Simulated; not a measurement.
# GaP: relaxing cell and atoms and dielectric response, part 2 of 2

Aim: for GaP, 2 runs in a chain (relaxing cell and atoms and dielectric response).

DFT LDA, scalar-relativistic, plane waves, PAW. The steps go on from the part before.

## 3. Dielectric response

It takes the final geometry of step 2.

input.yaml

```yaml
crystal:
  lattice:
    - [10.7810622333, 0.0, 0.0]
    - [0.0, 10.7810622333, 0.0]
    - [0.0, 0.0, 10.7810622333]
  atoms:
    - { symbol: Ga, position: [0.0, 0.0, 0.0] }
    - { symbol: Ga, position: [0.0, 0.0, 0.5] }
    - { symbol: Ga, position: [0.0, 0.5, 0.0] }
    - { symbol: Ga, position: [0.0, 0.5, 0.5] }
    - { symbol: Ga, position: [0.5, 0.0, 0.0] }
    - { symbol: Ga, position: [0.5, 0.0, 0.5] }
    - { symbol: Ga, position: [0.5, 0.5, 0.0] }
    - { symbol: Ga, position: [0.5, 0.5, 0.5] }
    - { symbol: Ga, position: [0.0, 0.25, 0.25] }
    - { symbol: Ga, position: [0.0, 0.25, 0.75] }
    - { symbol: Ga, position: [0.0, 0.75, 0.25] }
    - { symbol: Ga, position: [0.0, 0.75, 0.75] }
    - { symbol: Ga, position: [0.5, 0.25, 0.25] }
    - { symbol: Ga, position: [0.5, 0.25, 0.75] }
    - { symbol: Ga, position: [0.5, 0.75, 0.25] }
    - { symbol: Ga, position: [0.5, 0.75, 0.75] }
    - { symbol: Ga, position: [0.25, 0.0, 0.25] }
    - { symbol: Ga, position: [0.25, 0.0, 0.75] }
    - { symbol: Ga, position: [0.25, 0.5, 0.25] }
    - { symbol: Ga, position: [0.25, 0.5, 0.75] }
    - { symbol: Ga, position: [0.75, 0.0, 0.25] }
    - { symbol: Ga, position: [0.75, 0.0, 0.75] }
    - { symbol: Ga, position: [0.75, 0.5, 0.25] }
    - { symbol: Ga, position: [0.75, 0.5, 0.75] }
    - { symbol: Ga, position: [0.25, 0.25, 0.0] }
    - { symbol: Ga, position: [0.25, 0.25, 0.5] }
    - { symbol: Ga, position: [0.25, 0.75, 0.0] }
    - { symbol: Ga, position: [0.25, 0.75, 0.5] }
    - { symbol: Ga, position: [0.75, 0.25, 0.0] }
    - { symbol: Ga, position: [0.75, 0.25, 0.5] }
    - { symbol: Ga, position: [0.75, 0.75, 0.0] }
    - { symbol: Ga, position: [0.75, 0.75, 0.5] }
    - { symbol: P, position: [0.125, 0.125, 0.125] }
    - { symbol: P, position: [0.125, 0.125, 0.625] }
    - { symbol: P, position: [0.125, 0.625, 0.125] }
    - { symbol: P, position: [0.125, 0.625, 0.625] }
    - { symbol: P, position: [0.625, 0.125, 0.125] }
    - { symbol: P, position: [0.625, 0.125, 0.625] }
    - { symbol: P, position: [0.625, 0.625, 0.125] }
    - { symbol: P, position: [0.625, 0.625, 0.625] }
    - { symbol: P, position: [0.125, 0.375, 0.375] }
    - { symbol: P, position: [0.125, 0.375, 0.875] }
    - { symbol: P, position: [0.125, 0.875, 0.375] }
    - { symbol: P, position: [0.125, 0.875, 0.875] }
    - { symbol: P, position: [0.625, 0.375, 0.375] }
    - { symbol: P, position: [0.625, 0.375, 0.875] }
    - { symbol: P, position: [0.625, 0.875, 0.375] }
    - { symbol: P, position: [0.625, 0.875, 0.875] }
    - { symbol: P, position: [0.375, 0.125, 0.375] }
    - { symbol: P, position: [0.375, 0.125, 0.875] }
    - { symbol: P, position: [0.375, 0.625, 0.375] }
    - { symbol: P, position: [0.375, 0.625, 0.875] }
    - { symbol: P, position: [0.875, 0.125, 0.375] }
    - { symbol: P, position: [0.875, 0.125, 0.875] }
    - { symbol: P, position: [0.875, 0.625, 0.375] }
    - { symbol: P, position: [0.875, 0.625, 0.875] }
    - { symbol: P, position: [0.375, 0.375, 0.125] }
    - { symbol: P, position: [0.375, 0.375, 0.625] }
    - { symbol: P, position: [0.375, 0.875, 0.125] }
    - { symbol: P, position: [0.375, 0.875, 0.625] }
    - { symbol: P, position: [0.875, 0.375, 0.125] }
    - { symbol: P, position: [0.875, 0.375, 0.625] }
    - { symbol: P, position: [0.875, 0.875, 0.125] }
    - { symbol: P, position: [0.875, 0.875, 0.625] }
scf:
  occupations: { method: fixed }
output: {}
hamiltonian:
  xc: lda
kpoints:
  mp_grid: { grid: [2, 2, 2] }
dielectric: {}
```

Command:

```sh
dft run input.yaml --threads 16 --pin off --max-ram 49152MiB --backend cpu --events-out ev --progress --plain --runs-dir out
```

Output (excerpt; [...] marks lines left out):

```text
Warning: RAYON_NUM_THREADS=16 ignored (pool sized by the plan → 16); use --threads N
[...]
Pseudopotentials: kind: paw
Pseudopotential: Ga, paw, valence charge 13, recommended cutoff 420 eV (normal), Ga.paw
Pseudopotential: P, paw, valence charge 5, recommended cutoff 420 eV (normal), P.paw
Functional definition: SPW92
[...]
Crystal: 64 atoms, lattice volume = 1253.097 Å³
Basis set: ecut = 420 eV, 24405 PW (Γ), exchange–correlation on 160×160×160 points (8 copies of the dense FFT grid, shifted against one another)
Bands: 352, of which v1, the nominal top of the filled ones, is band 288 counted from 1 (287 counted from 0)
Symmetry: 768 space group operations
k-points: 6 of 8 (irreducible under 128 space group operations)
[...]
SCF iter   1: F=—  HF=-141880.638812 eV  |F-HF|=—  |Δ(HF+E_count)|=         —  Δρ=6.85e-3  dr2=5.02e-1  ethr=1.77e-3  ⟨swp⟩=6.0  Hψ=7125  notcnv=0  defer=343
[...]
WARN: field response: inside a basis, on 6×6×6 points, no mesh in reach settles it: take ε∞, Z* and everything formed from them with what they may err, as stated (eps_inf_uncertainty, zstar_uncertainty_e), and compare with field_mesh: kpoints on a denser kpoints.mp_grid
[...]
        -2.04778   -0.00000   -0.00000
         0.00000   -2.04778   -0.00000
         0.00000   -0.00000   -2.04778
    site 57:
        -2.04778   -0.00000   -0.00000
        -0.00000   -2.04778   -0.00000
         0.00000   -0.00000   -2.04778
    site 58:
        -2.04778   -0.00000   -0.00000
         0.00000   -2.04778   -0.00000
         0.00000    0.00000   -2.04778
    site 59:
        -2.04778    0.00000    0.00000
        -0.00000   -2.04778   -0.00000
         0.00000   -0.00000   -2.04778
    site 60:
        -2.04778    0.00000    0.00000
        -0.00000   -2.04778    0.00000
        -0.00000    0.00000   -2.04778
    site 61:
        -2.04778   -0.00000    0.00000
        -0.00000   -2.04778    0.00000
        -0.00000    0.00000   -2.04778
    site 62:
        -2.04778   -0.00000    0.00000
         0.00000   -2.04778    0.00000
        -0.00000    0.00000   -2.04778
    site 63:
        -2.04778   -0.00000    0.00000
        -0.00000   -2.04778    0.00000
        -0.00000    0.00000   -2.04778
  Z* charge neutrality: 1.242e-2 e pre-enforcement
  solved inside a basis spanned on kpoints, on 6×6×6 k-points, which do not settle them: ε∞ is read to err by 1.0e-1, Z* by 7.9e-2 e (field_mesh: kpoints solves on kpoints); Z* is corrected for what the basis lacks
```

It took 2.9 min on 16 threads of AMD EPYC 9R45 (Zen 5), shared host; peak memory 20 GiB.

## 4. Results

This closing draws on all 2 parts.

| step | volume (Å³/atom) | pressure (GPa) | energy (eV) | gap on the mesh (eV) | time |
| --- | --- | --- | --- | --- | --- |
| 2 | 19.58 | 0.0 | -141880.477 | 1.43 | 19 s |

| quantity | value |
| --- | --- |
| relaxed cell, step 2 (conventional) | a = 5.391 Å, b = 5.391 Å, c = 5.391 Å, α = 90.00°, β = 90.00°, γ = 90.00° |
| ε∞, principal values (step 3) | 10.68 |

In words: Measured lattice constant a of GaP: 5.4505 Å (quoted in “Selective Growth of GaP Crystals on CMOS-Compatible Si Nanotip Wafers by Gas Source Molecular Beam Epitaxy”, 2024, pmc:10995952). This calculation gives 5.391 Å (-1.1 %). That is the cell relaxed with LDA, without thermal expansion or zero-point motion.

The gaps are Kohn-Sham values of a semilocal functional, not quasiparticle or optical gaps. Such gaps usually fall short of the measured ones.
